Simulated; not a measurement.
# C₂H₃FSi: one molecule under many settings, part 2 of 2

Gaussian basis; the settings change from run to run. Earlier steps stand in the parts before.

### Step 7. PBE0/def2-TZVPP

Set apart from the defaults: density fitting with cc-pVTZ-jkfit, relativity set to scalar.

Input file in.yaml:

```yaml
crystal:
  periodic: [false, false, false]
  atoms:
    - {symbol: F, position_ang: [-0.096846, -2.279427, 0.145390]}
    - {symbol: C, position_ang: [-0.051266, -0.961050, 0.099480]}
    - {symbol: C, position_ang: [-0.342969, 0.017228, 0.940980]}
    - {symbol: Si, position_ang: [0.269184, 0.630079, -0.669871]}
    - {symbol: H, position_ang: [-0.715079, 0.139473, 1.948955]}
    - {symbol: H, position_ang: [-0.644437, 1.217580, -1.680502]}
    - {symbol: H, position_ang: [1.642514, 1.168118, -0.830234]}
basis:
  gaussian: {orbitals: def2-TZVPP, fitting: {mean_field: cc-pVTZ-jkfit}}
hamiltonian: {xc: {name: PBE0}, pseudopotentials: {relativity: scalar}}
output: {forces: true}
```

Command:

```console
dft run in.yaml --threads 2 --pin off --events-out ev --progress --plain --max-ram 4352MiB
```

The log of the run, shortened:

```text
Functional definition: PBE0
  name "PBE0"
  cite "Adamo & Barone, J. Chem. Phys. 110, 6158 (1999) doi:10.1063/1.478522"
  cite "Perdew, Burke & Ernzerhof, Phys. Rev. Lett. 77, 3865 (1996) doi:10.1103/PhysRevLett.77.3865"
  parent pbe
[...]
448 factors; integrals over basis functions are off by at most 9.9e-1 eV
[...]
mean field -12726.51304093 eV, -467.6907279139 hartree, gradient 2.7e-5 eV, S^2 0.000000; 0 other end points of the search recorded, 0 dependent functions left out
[...]
reference -12726.51306809 eV, -467.6907289119 hartree; 19, 19 occupied and 158, 158 virtual orbitals, 448 factors
Total energy: -12726.51306809 eV, -467.6907289119 hartree
Relativity: scalar
Atom 0 at    -0.096846    -2.279427     0.145390 Å, force    -0.001108    -0.007804     0.002527 eV/Å
Atom 1 at    -0.051266    -0.961050     0.099480 Å, force     0.001319     0.033688    -0.001587 eV/Å
Atom 2 at    -0.342969     0.017228     0.940980 Å, force     0.001955     0.006502    -0.004881 eV/Å
Atom 3 at     0.269184     0.630079    -0.669871 Å, force    -0.000173    -0.000304     0.000447 eV/Å
Atom 4 at    -0.715079     0.139473     1.948955 Å, force     0.007946    -0.008013    -0.021839 eV/Å
Atom 5 at    -0.644437     1.217580    -1.680502 Å, force     0.015165    -0.012470     0.020153 eV/Å
Atom 6 at     1.642514     1.168118    -0.830234 Å, force    -0.025104    -0.011599     0.005181 eV/Å
Dipole moment:    -0.002721     0.273856     0.023249 e Å
```

It took 2.4 s on 2 threads of Arm Neoverse V1, shared host.

Largest force 0.034 eV/Å, dipole 1.32 D.

### Step 8. wB97X-V/def2-TZVPD

Set apart from the defaults: atoms shaken by 0.15 Å.

Input file in.yaml:

```yaml
crystal:
  periodic: [false, false, false]
  atoms:
    - {symbol: F, position_ang: [-0.299604, -2.305619, 0.307971]}
    - {symbol: C, position_ang: [0.022376, -1.178911, 0.303433]}
    - {symbol: C, position_ang: [-0.664035, -0.047849, 0.910242]}
    - {symbol: Si, position_ang: [0.125534, 0.547170, -0.615902]}
    - {symbol: H, position_ang: [-0.713088, 0.138480, 2.136814]}
    - {symbol: H, position_ang: [-0.705026, 1.460991, -1.728571]}
    - {symbol: H, position_ang: [1.448431, 1.178117, -0.897838]}
basis:
  gaussian: {orbitals: def2-TZVPD}
hamiltonian: {xc: {name: wB97X-V}}
output: {forces: true}
```

The command is unchanged.

The log of the run, shortened:

```text
Functional definition: wB97X-V
  name "wB97X-V"
  cite "Mardirossian & Head-Gordon, Phys. Chem. Chem. Phys. 16, 9904 (2014) doi:10.1039/C3CP54374A"
  cite "Becke, J. Chem. Phys. 107, 8554 (1997) doi:10.1063/1.475007"
  cite "Vydrov & Van Voorhis, J. Chem. Phys. 133, 244103 (2010) doi:10.1063/1.3521275"
[...]
      + integral(e_c_pw_opposite_spin*poly(b97_u_opposite, cos0, cos1)) + vv10(b, c)
982 factors; their error is unknown
324 factors; integrals over basis functions are off by at most 2.0e-5 eV
[...]
mean field -12711.65194504 eV, -467.1445927131 hartree, gradient 6.7e-5 eV, S^2 0.000000; 0 other end points of the search recorded, 0 dependent functions left out
[...]
reference -12711.65194258 eV, -467.1445926225 hartree; 19, 19 occupied and 165, 165 virtual orbitals, 982 factors
Total energy: -12711.65194258 eV, -467.1445926225 hartree
Atom 0 at    -0.299604    -2.305619     0.307971 Å, force    -1.230191    -9.906577     0.605764 eV/Å
Atom 1 at     0.022376    -1.178911     0.303433 Å, force    -1.735673    13.702444    -1.265554 eV/Å
Atom 2 at    -0.664035    -0.047849     0.910242 Å, force     3.702898    -1.726141     3.159037 eV/Å
Atom 3 at     0.125534     0.547170    -0.615902 Å, force    -0.510506     0.355882    -0.878636 eV/Å
Atom 4 at    -0.713088     0.138480     2.136814 Å, force    -0.915010    -0.411788    -3.478650 eV/Å
Atom 5 at    -0.705026     1.460991    -1.728571 Å, force     0.547062    -1.589488     1.394213 eV/Å
Atom 6 at     1.448431     1.178117    -0.897838 Å, force     0.141420    -0.424332     0.463826 eV/Å
Dipole moment:     0.077003    -0.071840     0.123152 e Å
```

It took 11 s on 2 threads of Arm Neoverse V1, shared host; peak memory 0.49 GiB.

Largest force 13.870 eV/Å, dipole 0.78 D.

### Step 9. CAM-B3LYP/aug-cc-pVTZ

Options: D4 dispersion.

Input file in.yaml:

```yaml
crystal:
  periodic: [false, false, false]
  atoms:
    - {symbol: F, position_ang: [-0.096846, -2.279427, 0.145390]}
    - {symbol: C, position_ang: [-0.051266, -0.961050, 0.099480]}
    - {symbol: C, position_ang: [-0.342969, 0.017228, 0.940980]}
    - {symbol: Si, position_ang: [0.269184, 0.630079, -0.669871]}
    - {symbol: H, position_ang: [-0.715079, 0.139473, 1.948955]}
    - {symbol: H, position_ang: [-0.644437, 1.217580, -1.680502]}
    - {symbol: H, position_ang: [1.642514, 1.168118, -0.830234]}
basis:
  gaussian: {orbitals: aug-cc-pVTZ}
hamiltonian: {xc: {name: CAM-B3LYP}, dispersion: d4}
output: {forces: true}
```

The command is unchanged.

The log of the run, shortened:

```text
Functional definition: CAM-B3LYP
  name "CAM-B3LYP"
  cite "Yanai, Tew & Handy, Chem. Phys. Lett. 393, 51 (2004) doi:10.1016/j.cplett.2004.06.011"
  cite "Iikura, Tsuneda, Yanai & Hirao, J. Chem. Phys. 115, 3540 (2001) doi:10.1063/1.1383587"
  cite "Becke, Phys. Rev. A 38, 3098 (1988) doi:10.1103/PhysRevA.38.3098"
  cite "Lee, Yang & Parr, Phys. Rev. B 37, 785 (1988) doi:10.1103/PhysRevB.37.785"
  cite "Vosko, Wilk & Nusair, Can. J. Phys. 58, 1200 (1980) doi:10.1139/p80-159"
[...]
  # Exact exchange under (alpha + beta erf(omega r))/r, Becke's under what is left of 1/r.
[...]
1138 factors; their error is unknown
417 factors; integrals over basis functions are off by at most 2.8e-5 eV
[...]
mean field -12715.33268712 eV, -467.2798574895 hartree, gradient 3.9e-5 eV, S^2 0.000000; 0 other end points of the search recorded, 0 dependent functions left out
[...]
reference -12715.33282864 eV, -467.2798626904 hartree; 19, 19 occupied and 238, 238 virtual orbitals, 1138 factors
Total energy: -12715.43681458 eV, -467.2836841032 hartree
Atom 0 at    -0.096846    -2.279427     0.145390 Å, force    -0.019202    -0.240775     0.037642 eV/Å
Atom 1 at    -0.051266    -0.961050     0.099480 Å, force    -0.065483     0.520284     0.206395 eV/Å
Atom 2 at    -0.342969     0.017228     0.940980 Å, force     0.032148    -0.253172    -0.101194 eV/Å
Atom 3 at     0.269184     0.630079    -0.669871 Å, force     0.040224     0.104076    -0.102135 eV/Å
Atom 4 at    -0.715079     0.139473     1.948955 Å, force     0.042806    -0.045949    -0.117808 eV/Å
Atom 5 at    -0.644437     1.217580    -1.680502 Å, force     0.074470    -0.044172     0.071906 eV/Å
Atom 6 at     1.642514     1.168118    -0.830234 Å, force    -0.104962    -0.040292     0.005194 eV/Å
Dipole moment:     0.004747     0.320397     0.005871 e Å
```

Wall time 10 s (2 threads of Arm Neoverse V1, shared host); peak memory 0.83 GiB.

Largest force 0.564 eV/Å, dipole 1.54 D.

### Step 10. wB97M-V/ANO-RCC-VTZP

Set apart from the defaults: charge -1, multiplicity 2, coordinates scaled by 1.05, a grid of angular degree 23.

Input file in.yaml:

```yaml
crystal:
  periodic: [false, false, false]
  atoms:
    - {symbol: F, position_ang: [-0.101689, -2.393399, 0.152660]}
    - {symbol: C, position_ang: [-0.053829, -1.009103, 0.104454]}
    - {symbol: C, position_ang: [-0.360118, 0.018089, 0.988030]}
    - {symbol: Si, position_ang: [0.282643, 0.661583, -0.703364]}
    - {symbol: H, position_ang: [-0.750833, 0.146446, 2.046403]}
    - {symbol: H, position_ang: [-0.676659, 1.278459, -1.764527]}
    - {symbol: H, position_ang: [1.724639, 1.226524, -0.871745]}
basis:
  gaussian: {orbitals: ANO-RCC-VTZP, final_grid: {core_spheres: 8, valence_spheres: 7, degree: 23}}
total_charge: -1
magnetization: {spin_polarized: true, initial_magnetization: 1}
hamiltonian: {xc: {name: wB97M-V}}
```

Launched as before.

The log of the run, shortened:

```text
Functional definition: wB97M-V
  name "wB97M-V"
  cite "Mardirossian & Head-Gordon, J. Chem. Phys. 144, 214110 (2016) doi:10.1063/1.4952647"
  cite "Becke, J. Chem. Phys. 107, 8554 (1997) doi:10.1063/1.475007"
  cite "Vydrov & Van Voorhis, J. Chem. Phys. 133, 244103 (2010) doi:10.1063/1.3521275"
  # Of w^i u^j: cxij and so on, Table III.
[...]
  gx(w, u) = 1 - cx + cx01*u + cx10*w
  gss(w, u) = css00 + css04*u^4 + css10*w + css20*w^2 + css43*w^4*u^3
  gos(w, u) = cos00 + cos10*w + (cos20 + cos21*u)*w^2 + (cos60 + cos61*u)*w^6
[...]
      + integral(e_c_pw_mod_opposite_spin*gos(b97_w_opposite, b97_u_opposite)) + vv10(b, c)
1145 factors; their error is unknown
303 factors; integrals over basis functions are off by at most 1.4e-5 eV
[...]
mean field -12733.56685790 eV, -467.9499509064 hartree, gradient 1.4e-5 eV, S^2 0.751780; 6 other end points of the search recorded, 0 dependent functions left out
reference -12733.56690658 eV, -467.9499526952 hartree; 20, 19 occupied and 146, 147 virtual orbitals, 1145 factors
Total energy: -12733.56690658 eV, -467.9499526952 hartree
Relativity: scalar
```

Run time: 38 s. Hardware: 2 threads of Arm Neoverse V1, shared host; peak memory 0.74 GiB.

⟨S²⟩ 0.752.

### Step 11. All runs side by side

```
                level  charge  multiplicity               geometry  functions  energy (eV)   time
   PBE-QIDH/def2-TZVP       0             1                 shaken        148   -12696.284  9.5 s
          CCSD/6-31G*       0             3                 shaken         70   -12682.320   27 s
       PBEsol/cc-pVDZ       1             2                relaxed         75   -12663.974    7 s
  PBE-QIDH/cc-pVTZ-DK       0             1  relaxed, point charge        166   -12724.990   37 s
    wB97/x2c-TZVPPall       0             1                relaxed        177   -12735.947    6 s
      PBE0/def2-TZVPP       0             1                relaxed        177   -12726.513  2.4 s
   wB97X-V/def2-TZVPD       0             1                 shaken        184   -12711.652   11 s
CAM-B3LYP/aug-cc-pVTZ       0             1                relaxed        257   -12715.437   10 s
 wB97M-V/ANO-RCC-VTZP      -1             2                 scaled        166   -12733.567   38 s
```

### Step 12. Summary of results

This closing draws on all 2 parts.

```
                                         quantity                       value
                                             runs                           9
                                         quickest      PBE0/def2-TZVPP, 2.4 s
                                          slowest  wB97M-V/ANO-RCC-VTZP, 38 s
spread of total energies, same state and geometry                     20.5 eV
                  dipole, same state and geometry              1.32 to 1.54 D
```

wB97M-V/ANO-RCC-VTZP took 16 times as long as PBE0/def2-TZVPP. The jobs differ in tasks and options as well as level. Some of these runs are scalar-relativistic and others not, which shifts the totals of all-electron atoms past neon by eV; core potentials, where a basis has them, take the core out of the total altogether. At the PBE0-D4/def2-TZVP geometry and in the same state, runs without warnings or point charges leave forces up to 0.61 eV/Å (wB97/x2c-TZVPPall), against 46.2 eV/Å where the atoms were moved. At that geometry and state the dipole changes by 17 % between the lowest and highest value.
